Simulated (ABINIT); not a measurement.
A calculation with ABINIT 10.8.3 (patched build) of FeB2 (ASE script, structure from a POSCAR):

run.py

```python
import json, os
import numpy as np
from ase.units import GPa
from ase.calculators.abinit import Abinit, AbinitProfile
from ase.io import read

atoms = read('POSCAR')
atoms.set_initial_magnetic_moments([3.0, 0.0, 0.0])

profile = AbinitProfile(command='abinit', pp_paths=[os.path.abspath('pseudos')])
params = dict(
    pps='pawxml', xc='PBE',
    ecut=707.496,
    pawecutdg=1306.1465,
    kptopt=1,
    ngkpt=[10, 10, 9],
    nshiftk=1,
    shiftk=[0.0, 0.0, 0.0],
    ixc=11,
    nband=16,
    occopt=3,
    tsmear=0.05,
    nstep=100,
    tolvrs=1e-09,
    prtwf=0,
    prtden=0,
)

atoms.calc = Abinit(profile=profile, directory='run', **params)
energy = atoms.get_potential_energy()
forces = atoms.get_forces()
stress = atoms.get_stress()
print(f'energy {energy:.6f} eV')
print('forces (eV/A)')
print(np.round(forces, 5))
print('stress (GPa, Voigt, tension positive)', np.round(stress / GPa, 4))
json.dump(dict(energy=energy, forces=forces.tolist(), stress=stress.tolist(), cell=atoms.cell.tolist(), frac=atoms.get_scaled_positions(wrap=False).tolist()), open('results.json', 'w'))
```

File POSCAR:

```
FeB2
1.0
    3.0450000000      0.0000000000      0.0000000000
   -1.5225000000      2.6370473545      0.0000000000
    0.0000000000      0.0000000000      3.0350000000
Fe B
1 2
Direct
    0.0000000000      0.0000000000      0.0000000000
    0.6666666667      0.3333333333      0.5000000000
    0.3333333333      0.6666666667      0.5000000000
```

Potentials or basis: JTH PAW PBE v2.0.

Run with:

```bash
$ python run.py
```

Q: Write the same calculation in another form: native input, structure from a POSCAR.

A: As run:

File run.abi:

```
# Pseudopotentials
pp_dirpath "./"
pseudos "Fe.GGA_PBE-JTH.xml, B.GGA_PBE-JTH.xml"

# Structure
structure "poscar:POSCAR"
natom 3

# Plane-wave basis
ecut 707.496042 eV
pawecutdg 48.0

# k points
kptopt 1
ngkpt 10 10 9
nshiftk 1
shiftk 0.0 0.0 0.0

# Exchange and correlation
ixc 11

# Bands and occupations
nband 16
occopt 3
tsmear 0.05 eV

# Spin
nsppol 2
spinat
     0.0000000000     0.0000000000     3.0000000000
     0.0000000000     0.0000000000     0.0000000000
     0.0000000000     0.0000000000     0.0000000000

# SCF cycle
nstep 100
tolvrs 1.0e-9

# Output
iomode 3
prtwf 0
prtden 0
prteig 0
prtebands 0
enunit 1
```

The input POSCAR:

```
FeB2
1.0
    3.0450000000      0.0000000000      0.0000000000
   -1.5225000000      2.6370473545      0.0000000000
    0.0000000000      0.0000000000      3.0350000000
Fe B
1 2
Direct
    0.0000000000      0.0000000000      0.0000000000  Fe
    0.6666666667      0.3333333333      0.5000000000  B
    0.3333333333      0.6666666667      0.5000000000  B
```

Potentials or basis: JTH PAW PBE v2.0.

Run with:

```sh
$ abinit run.abi > log 2>&1
```

Both were run:

|  | ASE script, structure from a POSCAR | native input, structure from a POSCAR |
| --- | --- | --- |
| Pressure | -11.8 GPa | -11.8 GPa |
| Band gap on the k mesh | none (metal or under the smearing width) | none (metal or under the smearing width) |
| Net moment | 2.34 μB per cell | 2.34 μB per cell |
| Site moments | Fe +2.19; B +0.07 μB | Fe +2.19; B +0.07 μB |

Keys that steer only the numerical path or the files written may differ.

Caveat: a cell with one magnetic atom can't hold antiferromagnetic order, which such compounds often take; the atomic spheres overlap.

Run times: of two timed runs behind this (PBE single point; inputs of 3 atoms), the shorter needed 3.1 min of wall time and the longer 3.2 min, on one thread of Arm Neoverse V1. The hosts were shared with other jobs, which can slow a run.
